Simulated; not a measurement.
# A free layer of WS2, part 2 of 3

The task, for WS2: find the bulk's equilibrium cell, take one layer out and relax it, then get the exfoliation energy.

DFT PBE+D3(BJ), scalar-relativistic, plane waves, PAW. Earlier steps stand in the parts before.

### Step 4. Relaxing cell and atoms

The COD entry's cell or inner coordinates are ideal or old and differ from later refinements, so a difference from it is no clean test against experiment.

The input, input.yaml:

```yaml
crystal:
  lattice:
    - [3.1557371593, 0.0, 0.0]
    - [-1.5778685797, 2.7329485476, 0.0]
    - [0.0, 0.0, 12.1316963822]
  atoms:
    - { symbol: W, position: [0.3333333333, 0.6666666667, 0.25] }
    - { symbol: W, position: [0.6666666667, 0.3333333333, 0.75] }
    - { symbol: S, position: [0.3333333333, 0.6666666667, 0.6202499021] }
    - { symbol: S, position: [0.6666666667, 0.3333333333, 0.1202499021] }
    - { symbol: S, position: [0.3333333333, 0.6666666667, 0.8797500979] }
    - { symbol: S, position: [0.6666666667, 0.3333333333, 0.3797500979] }
basis:
  ecutwfc: 420
kpoints:
  mp_grid: { grid: [12, 12, 4] }
hamiltonian:
  xc: pbe
  dispersion: d3bj
scf:
  occupations: { method: gaussian, width: 0.02 }
output:
  forces: true
  stress: true
  eigenvalues: true
relax:
  adjacent_minimum: "off"
  f_tol: 0.005
  max_steps: 80
  cell: { stress_tol: 0.05 }
```

Launch:

```bash
$ dft run input.yaml --threads 1 --pin off --max-ram 2560MiB --backend cpu --events-out ev --progress --plain --runs-dir out
```

The program printed:

```text
Warning: RAYON_NUM_THREADS=1 ignored (pool sized by the plan → 1); use --threads N
Engine: dft, x86_64-unknown-linux-gnu
Pseudopotentials: kind: paw
Pseudopotential: W, paw, valence charge 14, recommended cutoff 420 eV (normal), W.paw
Pseudopotential: S, paw, valence charge 6, recommended cutoff 420 eV (normal), S.paw
Functional definition: PBE
  parameter kappa = 0.804
  parameter beta = 0.06672455060314922
  exchange = pbe_x(kappa = kappa, mu = beta*pi^2/3)
  correlation = pbe_c(beta = beta)
Crystal: 6 atoms, lattice volume = 104.629 Å³
Basis set: ecut = 420 eV, 2033 PW (Γ), exchange–correlation on 48×48×180 points (8 copies of the dense FFT grid, shifted against one another)
Bands: 32, of which v1, the nominal top of the filled ones, is band 26 counted from 1 (25 counted from 0)
Symmetry: 24 space group operations
Space group: P63/mmc (ITA 194), of the structure as read, at distance tolerance 4.7e-5 Å
k-points: 57 of 576
Non-local potential: W, projectors of the file, l = 0: 3, l = 1: 2, l = 2: 2, l = 3: 1
Non-local potential: S, projectors of the file, l = 0: 2, l = 1: 2, l = 2: 2
PAW form: soft (Blöchl's): semilocal exchange-correlation on the pseudo side does not see the compensation charge
PAW one-centre angular grid: W, 590 points (default); XC on 64 Gauss nodes
PAW one-centre angular grid: S, 110 points (default); XC on 64 Gauss nodes
Initial density: superposition of atomic densities (neutral atoms: chi_scale 0, normalization atom), corrected by the library's trained network
Initial wavefunctions: pseudopotential atomic-orbital guess
Functional: x = pbe(κ = 0.804, μ = 0.2195149727645171), c = pbe(β = 0.06672455060314922)
SCF iter   1: F=—  HF=-24385.309882 eV  |F-HF|=—  |Δ(HF+E_count)|=         —  Δρ=5.13e-3  dr2=1.02e-2  ethr=1.77e-3  ⟨swp⟩=6.6  Hψ=8650  notcnv=0
preconditioner: auto → Resta (q_TF=auto, 2.428 Å⁻¹)  ε∞=7.6  [insulator: Δε(μ)=0.885 eV  Ē_g=8.451 eV  σ=0.020 eV  W_gap=1.00  n_scr=26 (ndim 8)  ℏωp=21.8 eV  f_vac=0.011  D(μ)=0.00/eV (n_scr^D=0)  ε∞_Penn≈7.6]
SCF iter   2: F=—  HF=-24385.315463 eV  |F-HF|=—  |Δ(HF+E_count)|=   5.58e-3  Δρ=2.85e-3  dr2=2.47e-3  ethr=1.97e-5  ⟨swp⟩=2.0  Hψ=3157  notcnv=0  defer=82
SCF iter   3: F=—  HF=-24385.319849 eV  |F-HF|=—  |Δ(HF+E_count)|=   4.39e-3  Δρ=7.65e-4  dr2=3.88e-4  ethr=4.75e-6  ⟨swp⟩=2.0  Hψ=2806  notcnv=0  defer=82
SCF iter   4: F=—  HF=-24385.320077 eV  |F-HF|=—  |Δ(HF+E_count)|=   2.28e-4  Δρ=9.74e-5  dr2=1.89e-5  ethr=7.46e-7  ⟨swp⟩=2.0  Hψ=2564  notcnv=0  defer=82
SCF iter   5: F=—  HF=-24385.320137 eV  |F-HF|=—  |Δ(HF+E_count)|=   6.05e-5  Δρ=3.37e-5  dr2=1.35e-6  ethr=3.63e-8  ⟨swp⟩=2.0  Hψ=2541  notcnv=0  defer=82
SCF iter   6: F=—  HF=-24385.320138 eV  |F-HF|=—  |Δ(HF+E_count)|=   8.00e-7  Δρ=9.26e-6  dr2=1.02e-7  ethr=2.60e-9  ⟨swp⟩=2.0  Hψ=2694  notcnv=0  defer=82
SCF iter   7: F=-24385.320138 eV  HF=-24385.320138 eV  |F-HF|=3.33e-9  |Δ(HF+E_count)|=   8.59e-8  Δρ=1.52e-6  dr2=2.55e-9  ethr=1.92e-10  ⟨swp⟩=8.2  Hψ=7062  notcnv=0
SCF 1 converged in 7 iterations: F = -24385.320138 eV  dr2 = 2.55e-9
relax step   1: F+E_penalty+E_count = -24385.32013823 eV  Δ(F+E_penalty+E_count) = +0.000e0 eV  max|allowed force component| = 1.176e-3 eV/Å  Δτ_max = 0.0000 Å  P = -0.097 GPa  Ω = 104.629 Å³  (7 SCF iters, dr2 threshold 1.00e-7 eV, accepted)
Crystal: 6 atoms, lattice volume = 104.442 Å³
Basis set: ecut = 420 eV, 2009 PW (Γ), exchange–correlation on 48×48×180 points (8 copies of the dense FFT grid, shifted against one another)
Initial density: handed on by an earlier stage of this run
Initial wavefunctions: those handed on with the density
iter 1 solved again at ethr=4.60e-7 eV; its pass at ethr=3.10e-3 eV (dr2=2.39e-4 eV) is discarded
SCF iter   1: F=—  HF=-24385.320049 eV  |F-HF|=—  |Δ(HF+E_count)|=         —  Δρ=2.15e-4  dr2=2.07e-4  ethr=4.60e-7  ⟨swp⟩=2.9  Hψ=9483  notcnv=0
preconditioner: auto → Resta (q_TF=auto, 2.429 Å⁻¹)  ε∞=7.6  [insulator: Δε(μ)=0.889 eV  Ē_g=8.475 eV  σ=0.020 eV  W_gap=1.00  n_scr=26 (ndim 8)  ℏωp=21.8 eV  f_vac=0.009  D(μ)=0.00/eV (n_scr^D=0)  ε∞_Penn≈7.6]
SCF iter   2: F=—  HF=-24385.320020 eV  |F-HF|=—  |Δ(HF+E_count)|=   2.90e-5  Δρ=1.09e-4  dr2=1.98e-5  ethr=3.98e-7  ⟨swp⟩=2.0  Hψ=2332  notcnv=0
SCF iter   3: F=—  HF=-24385.320067 eV  |F-HF|=—  |Δ(HF+E_count)|=   4.63e-5  Δρ=4.65e-5  dr2=6.85e-6  ethr=3.81e-8  ⟨swp⟩=2.2  Hψ=2645  notcnv=0
SCF iter   4: F=—  HF=-24385.320065 eV  |F-HF|=—  |Δ(HF+E_count)|=   1.29e-6  Δρ=1.40e-5  dr2=2.55e-7  ethr=1.32e-8  ⟨swp⟩=2.0  Hψ=2587  notcnv=0
SCF iter   5: F=-24385.320066 eV  HF=-24385.320066 eV  |F-HF|=1.74e-9  |Δ(HF+E_count)|=   3.12e-8  Δρ=3.73e-6  dr2=1.99e-8  ethr=1.17e-10  ⟨swp⟩=6.1  Hψ=7650  notcnv=0
SCF 2 converged in 5 iterations: F = -24385.320066 eV  dr2 = 1.99e-8
relax step   2: F+E_penalty+E_count = -24385.32006551 eV  Δ(F+E_penalty+E_count) = +7.272e-5 eV  max|allowed force component| = 1.261e-2 eV/Å  Δτ_max = 0.0006 Å  P = +0.110 GPa  Ω = 104.442 Å³  energy of the carried Pulay correction = +3.416e-5 eV  (5 SCF iters, dr2 threshold 6.10e-8 eV, rejected (line search))
Crystal: 6 atoms, lattice volume = 104.599 Å³
iter 1 solved again at ethr=1.93e-7 eV; its pass at ethr=3.10e-3 eV (dr2=1.00e-4 eV) is discarded
SCF iter   1: F=—  HF=-24385.320159 eV  |F-HF|=—  |Δ(HF+E_count)|=         —  Δρ=1.48e-4  dr2=8.75e-5  ethr=1.93e-7  ⟨swp⟩=2.5  Hψ=9188  notcnv=0
preconditioner: auto → Resta (q_TF=auto, 2.428 Å⁻¹)  ε∞=7.6  [insulator: Δε(μ)=0.890 eV  Ē_g=8.472 eV  σ=0.020 eV  W_gap=1.00  n_scr=26 (ndim 8)  ℏωp=21.8 eV  f_vac=0.009  D(μ)=0.00/eV (n_scr^D=0)  ε∞_Penn≈7.6]
SCF iter   2: F=—  HF=-24385.320207 eV  |F-HF|=—  |Δ(HF+E_count)|=   4.78e-5  Δρ=8.18e-5  dr2=1.09e-5  ethr=1.68e-7  ⟨swp⟩=2.1  Hψ=2312  notcnv=0
SCF iter   3: F=—  HF=-24385.320203 eV  |F-HF|=—  |Δ(HF+E_count)|=   3.90e-6  Δρ=3.18e-5  dr2=3.52e-6  ethr=2.10e-8  ⟨swp⟩=2.1  Hψ=2527  notcnv=0
SCF iter   4: F=—  HF=-24385.320202 eV  |F-HF|=—  |Δ(HF+E_count)|=   8.06e-7  Δρ=1.08e-5  dr2=1.68e-7  ethr=6.78e-9  ⟨swp⟩=2.0  Hψ=2567  notcnv=0
SCF iter   5: F=—  HF=-24385.320202 eV  |F-HF|=—  |Δ(HF+E_count)|=   2.54e-8  Δρ=3.01e-6  dr2=1.18e-8  ethr=3.22e-10  ⟨swp⟩=2.0  Hψ=2850  notcnv=0
SCF iter   6: F=—  HF=-24385.320202 eV  |F-HF|=—  |Δ(HF+E_count)|=   7.53e-9  Δρ=6.13e-7  dr2=6.50e-10  ethr=2.27e-11  ⟨swp⟩=2.0  Hψ=2714  notcnv=0
SCF iter   7: F=-24385.320202 eV  HF=-24385.320202 eV  |F-HF|=7.28e-12  |Δ(HF+E_count)|=  6.80e-10  Δρ=1.35e-7  dr2=2.50e-11  ethr=1.00e-12  ⟨swp⟩=4.0  Hψ=8053  notcnv=0
SCF 3 converged in 7 iterations: F = -24385.320202 eV  dr2 = 2.50e-11
relax step   3: F+E_penalty+E_count = -24385.32020230 eV  Δ(F+E_penalty+E_count) = -6.406e-5 eV  max|allowed force component| = 7.863e-4 eV/Å  Δτ_max = 0.0005 Å  P = -0.012 GPa  Ω = 104.599 Å³  energy of the carried Pulay correction = +5.502e-6 eV  (7 SCF iters, accepted)
Initial wavefunctions: pseudopotential atomic-orbital guess (no wavefunctions were taken with the density)
iter 1 solved again at ethr=1.90e-7 eV; its pass at ethr=3.10e-3 eV (dr2=9.87e-5 eV) is discarded
SCF iter   1: F=—  HF=-24385.320135 eV  |F-HF|=—  |Δ(HF+E_count)|=         —  Δρ=2.09e-6  dr2=1.32e-9  ethr=1.90e-7  ⟨swp⟩=3.1  Hψ=13505  notcnv=0
eigensolver tolerance schedule: the retry pair's looser diagonalisation over-reported the residual by 74614.25 of it (diagonalisation noise at an unbounded share of the residual, at the tolerance the schedule requests for it); recorded, not acted on — ethr = c·dr2/N_el stays at c = 1.0e-1
preconditioner: auto → Resta (q_TF=auto, 2.428 Å⁻¹)  ε∞=7.6  [insulator: Δε(μ)=0.889 eV  Ē_g=8.471 eV  σ=0.020 eV  W_gap=1.00  n_scr=26 (ndim 8)  ℏωp=21.8 eV  f_vac=0.009  D(μ)=0.00/eV (n_scr^D=0)  ε∞_Penn≈7.6]
SCF iter   2: F=—  HF=-24385.320195 eV  |F-HF|=—  |Δ(HF+E_count)|=   6.02e-5  Δρ=9.79e-7  dr2=5.36e-10  ethr=2.54e-12  ⟨swp⟩=4.1  Hψ=5355  notcnv=0
SCF iter   3: F=—  HF=-24385.320195 eV  |F-HF|=—  |Δ(HF+E_count)|=  1.09e-11  Δρ=6.07e-7  dr2=9.99e-11  ethr=1.03e-12  ⟨swp⟩=2.1  Hψ=2087  notcnv=0
SCF iter   4: F=-24385.320195 eV  HF=-24385.320195 eV  |F-HF|=2.18e-11  |Δ(HF+E_count)|=  4.73e-11  Δρ=1.35e-7  dr2=1.59e-11  ethr=1.00e-12  ⟨swp⟩=5.7  Hψ=7014  notcnv=0
SCF 4 converged in 4 iterations: F = -24385.320195 eV  dr2 = 1.59e-11
relax step   4: F+E_penalty+E_count = -24385.32019507 eV  Δ(F+E_penalty+E_count) = +7.223e-6 eV  max|allowed force component| = 7.843e-4 eV/Å  Δτ_max = 0.0000 Å  P = -0.012 GPa  Ω = 104.599 Å³  stress off target by 1.39e-2 GPa  SCF on the basis re-selected at this cell (its energy is not comparable with the rows above)  (4 SCF iters)
basis re-selected at this cell: Δ(F+E_penalty+E_count) = +7.223e-6 eV, ΔP = +0.000 GPa vs the last step (what re-selecting the basis moved, of the pressure what is left beyond the Pulay correction that the steps carried, after the strain that the cell walked since its last selection, with what the two solves' SCF thresholds leave and, on support functions, any second-order correction that the steps lacked; it is no measure of the basis error at this ecutwfc). This SCF's stress stands 1.39e-2 GPa from its target on what of the cell is left free (relax.cell.stress_tol is 5.00e-2 GPa) and its largest allowed force component is 7.84e-4 eV/Å (relax.f_tol is 5.00e-3 eV/Å): within both
SCF converged after 4 iterations
Free energy (F): -24385.320195 eV
Harris-Foulkes:  -24385.320195 eV  (|F-HF|=2.18e-11)
Internal energy: -24385.320195 eV  (E = F + TS)
E sigma→0 (E₀):  -24385.320195 eV
Fermi energy:    12.515869 eV
--- Per-component energies (eV) ---
  E_band       = -357.299234
  E_kinetic    = 1334.627684
  E_local      = -3359.450078  (includes V_loc(G=0)·N_el)
  E_nonlocal   = 114.824402
  E_hartree    = 1327.160005
  E_xc         = -925.241667
  E_vxc        = -831.355579  (∫ρ·V_xc dr)
  E_paw        = -19526.335021  (= ΣΔE_a)
  E_vpaw       = -270.265358  (= ΣTr[D̂ρ^β])
  E_aug_tail   = -0.000123  (compensation charges beyond the density's cutoff)
  E_ewald      = -3348.293961
  E_disp       = -2.611436  (pairwise vdW)
  E_smearing   = -0.000000  (= −TS)
  E_closure    = 0.000000  (closes the sum)
  Σ components = -24385.320195   (vs F -24385.320195, Δ=0.00e0)
--- Forces (eV/Å), atoms counted from 1 ---
  atom   1  W      0.00000000    -0.00000000    -0.00000000
  atom   2  W     -0.00000000     0.00000000     0.00000000
  atom   3  S      0.00000000    -0.00000000     0.00078429
  atom   4  S     -0.00000000     0.00000000     0.00078429
  atom   5  S      0.00000000    -0.00000000    -0.00078429
  atom   6  S     -0.00000000     0.00000000    -0.00078429
  max |Σ_I F_I| component: 9.25e-18 eV/Å
--- Stress (GPa, compression-positive) ---
       -0.013943       0.000000       0.000000
        0.000000      -0.013943       0.000000
        0.000000       0.000000      -0.008905
  P = ⅓ Tr σ = -0.0123 GPa (-0.123 kbar)
--- Band table (eV; the first three rows and the last of 57) ---
  k-point 0: bands = ["-62.5191", "-62.5191", "-26.8198", "-26.8197", "-26.6378", "-26.6378", "-26.6378", "-26.6378", "-3.6382", "-3.3543", "-2.1302", "-1.6014", "4.3053", "5.5097", "8.0788", "8.5548", "8.5548", "8.5730", "8.5730", "9.7807", "9.7807", "9.8490", "9.8490", "10.6522", "10.7737", "12.0717", "14.3195", "14.3195", "14.3325", "14.3325", "14.3385", "14.3385"]
  k-point 1: bands = ["-62.5191", "-62.5191", "-26.8198", "-26.8197", "-26.6378", "-26.6378", "-26.6378", "-26.6378", "-3.6049", "-3.4075", "-2.0438", "-1.6734", "4.4455", "5.2725", "8.4027", "8.5573", "8.5573", "8.5702", "8.5702", "9.7907", "9.7907", "9.8390", "9.8390", "9.9413", "11.3373", "11.9982", "14.3079", "14.3079", "14.3147", "14.3147", "14.3946", "14.3946"]
  k-point 2: bands = ["-62.5191", "-62.5191", "-26.8198", "-26.8198", "-26.6378", "-26.6378", "-26.6378", "-26.6378", "-3.5155", "-3.5155", "-1.8520", "-1.8520", "4.8174", "4.8174", "8.5637", "8.5637", "8.5637", "8.5637", "9.1215", "9.1215", "9.8148", "9.8148", "9.8148", "9.8148", "11.7629", "11.7629", "14.3060", "14.3060", "14.3060", "14.3060", "14.4731", "14.4731"]
  k-point 56: bands = ["-62.4975", "-62.4975", "-26.9107", "-26.9107", "-26.8750", "-26.8750", "-26.7428", "-26.7428", "-0.9519", "-0.9519", "-0.8884", "-0.8884", "5.5083", "5.5083", "5.9082", "5.9082", "6.8267", "6.8267", "7.2012", "7.2012", "8.2841", "8.2841", "8.8986", "8.8986", "11.3617", "11.3617", "13.3288", "13.3288", "14.5703", "14.5703", "15.4318", "15.4318"]
--- Relaxed structure (3 steps of the walk, 2 accepted, 1 SCFs on fresh bases) ---
  F+E_penalty+E_count = -24385.32019507 eV   max|allowed force component| = 7.843e-4 eV/Å   (the final SCF, on the basis selected at the relaxed cell)
  cell:  # Å, volume = 104.5987 Å³
    - [3.15420619078875, 2.8853474882177597e-11, -1.0224610826530934e-31]
    - [-1.577103095419363, 2.731622689982777, -9.7002180877013e-21]
    - [8.264047993736872e-34, -4.3059757120068204e-20, 12.139909017859427]
  atoms:
    - { symbol: W, position: [0.3333333333333334, 0.6666666666666669, 0.25000000000000006] }
    - { symbol: W, position: [0.6666666666666667, 0.33333333333333337, 0.7500000000000002] }
    - { symbol: S, position: [0.3333333333333334, 0.6666666666666669, 0.6202874193902533] }
    - { symbol: S, position: [0.6666666666666667, 0.33333333333333337, 0.12028741939025325] }
    - { symbol: S, position: [0.3333333333333334, 0.6666666666666669, 0.879712580609747] }
    - { symbol: S, position: [0.6666666666666667, 0.33333333333333337, 0.37971258060974683] }
```

Wall time 34 s (1 thread of AMD EPYC 7R43 (Zen 3), shared host); peak memory 0.52 GiB.

Step by step:

| step | E - E(step 1) (eV/cell) | largest force component (eV/Å) | pressure (GPa) | volume (Å³) |
| --- | --- | --- | --- | --- |
| 1 | 0.0000 | 0.0012 | -0.10 | 104.63 |
| 2 | 0.0001 | 0.0126 | 0.11 | 104.44 |
| 3 | -0.0001 | 0.0008 | -0.01 | 104.60 |
| 4 | -0.0001 | 0.0008 | -0.01 | 104.60 |

Step 1 is the start. Step 4 repeats the geometry before it on a plane-wave basis chosen anew for that cell, so its energy need not be comparable with the rows above. Step 2 was tried and not accepted.

|  | before | after | change |
| --- | --- | --- | --- |
| a (Å) | 3.156 | 3.154 | 0.0 % |
| b (Å) | 3.156 | 3.154 | 0.0 % |
| c (Å) | 12.132 | 12.140 | +0.1 % |
| volume (Å³/atom) | 17.44 | 17.43 | 0.0 % |
| shortest distance (Å) | 2.408 | 2.407 | 0.0 % |
| space group (0.01 Å) | P6_3/mmc | P6_3/mmc | same |

Forces and stress were held to the start's 24 operations: a distortion of lower symmetry was not tested.

### Step 5. The single layer

One layer of the relaxed bulk, put into vacuum. Its planes from the bottom up:

```csv
plane,atoms per cell,height over the lowest (Å)
1,S,0.00
2,W,1.57
3,S,3.15
```

### Step 6. Quick check of gap and forces

Along c the cell is not periodic, so the sheet has no images above or below.

The input, input.yaml:

```yaml
crystal:
  lattice:
    - [3.1542061908, 0.0, 0.0]
    - [-1.5771030954, 2.73162269, 0.0]
    - [0.0, 0.0, 32.2987957083]
  atoms:
    - { symbol: S, position: [0.3333333333, 0.6666666667, 0.4512458935] }
    - { symbol: W, position: [0.6666666667, 0.3333333333, 0.5] }
    - { symbol: S, position: [0.3333333333, 0.6666666667, 0.5487541065] }
  periodic: [true, true, false]
basis:
  ecutwfc: 420
kpoints:
  mp_grid: { grid: [6, 6, 1] }
hamiltonian:
  xc: pbe
  dispersion: d3bj
scf:
  occupations: { method: gaussian, width: 0.1 }
output:
  forces: true
  stress: true
  eigenvalues: true
```

Launch:

```bash
$ dft run input.yaml --threads 1 --pin off --max-ram 2560MiB --backend cpu --events-out ev --progress --plain --runs-dir out
```

The program printed:

```text
[... 32 lines left out ...]
SCF 1 converged in 7 iterations: F = -12192.355265 eV  dr2 = 3.99e-8
SCF converged after 7 iterations
Free energy (F): -12192.355265 eV
Harris-Foulkes:  -12192.355265 eV  (|F-HF|=1.98e-8)
Internal energy: -12192.355265 eV  (E = F + TS)
E sigma→0 (E₀):  -12192.355265 eV
Fermi energy:    -4.714040 eV
--- Per-component energies (eV) ---
  E_band       = -622.095973
  E_kinetic    = 666.711343
  E_local      = -48697.112658  (includes V_loc(G=0)·N_el)
  E_nonlocal   = 57.310695
  E_hartree    = 23950.636208
  E_xc         = -462.266113
  E_vxc        = -415.151467  (∫ρ·V_xc dr)
  E_paw        = -9763.154039  (= ΣΔE_a)
  E_vpaw       = -135.118423  (= ΣTr[D̂ρ^β])
  E_aug_tail   = -0.000063  (compensation charges beyond the density's cutoff)
  E_ewald      = 22056.452493
  E_disp       = -0.933131  (pairwise vdW)
  E_smearing   = -0.000000  (= −TS)
  E_closure    = 0.000000  (closes the sum)
  Σ components = -12192.355265   (vs F -12192.355265, Δ=0.00e0)
--- Forces (eV/Å), atoms counted from 1 ---
  atom   1  S      0.00000000     0.00000000    -0.06821605
  atom   2  W      0.00000000    -0.00000000     0.00000000
  atom   3  S      0.00000000     0.00000000     0.06821605
  max |Σ_I F_I| component: 1.39e-17 eV/Å
--- 2D stress c σ (N/m, compression-positive) ---
        0.446749       0.000000       0.000000
       -0.000000       0.446749       0.000000
        0.000000       0.000000       0.000000
  P = ½ c Tr σ = 0.4467 N/m
--- Band table (eV; the first three rows and the last of 7) ---
  k-point 0: bands = ["-79.5998", "-43.9025", "-43.7160", "-43.7160", "-20.5397", "-18.8954", "-12.1263", "-8.5032", "-8.5032", "-7.8868", "-7.2486", "-7.2486", "-5.8233", "-2.7275", "-2.7275", "-2.5918", "-2.5918"]
  k-point 1: bands = ["-79.5950", "-43.8855", "-43.8094", "-43.7377", "-20.0842", "-18.7260", "-11.6034", "-9.5135", "-8.9014", "-8.0667", "-7.8674", "-7.1061", "-6.1117", "-3.3319", "-2.9220", "-2.8190", "-2.0131"]
  k-point 2: bands = ["-79.5854", "-43.9917", "-43.8513", "-43.7808", "-19.0122", "-18.3380", "-11.5155", "-10.2598", "-10.2063", "-8.7448", "-7.6593", "-7.2270", "-6.9311", "-3.0933", "-3.0479", "-1.9991", "-1.1475"]
  k-point 6: bands = ["-79.5783", "-43.9888", "-43.9532", "-43.8256", "-17.9987", "-17.9331", "-11.5335", "-11.1016", "-10.2271", "-9.5845", "-8.9808", "-8.1179", "-5.6812", "-3.7469", "-2.3861", "-1.5883", "-0.0051"]
```

Wall time 3.3 s (1 thread of AMD EPYC 7R43 (Zen 3), shared host); peak memory 0.45 GiB.

Read from this run: gap on the mesh 1.93 eV; ionisation potential 5.68 eV; electron affinity 3.75 eV.

Largest force 0.07 eV/Å, gap on this mesh 1.93 eV. The next run takes a mesh of 12×12×1.

(Continued in part 3 of 3.)
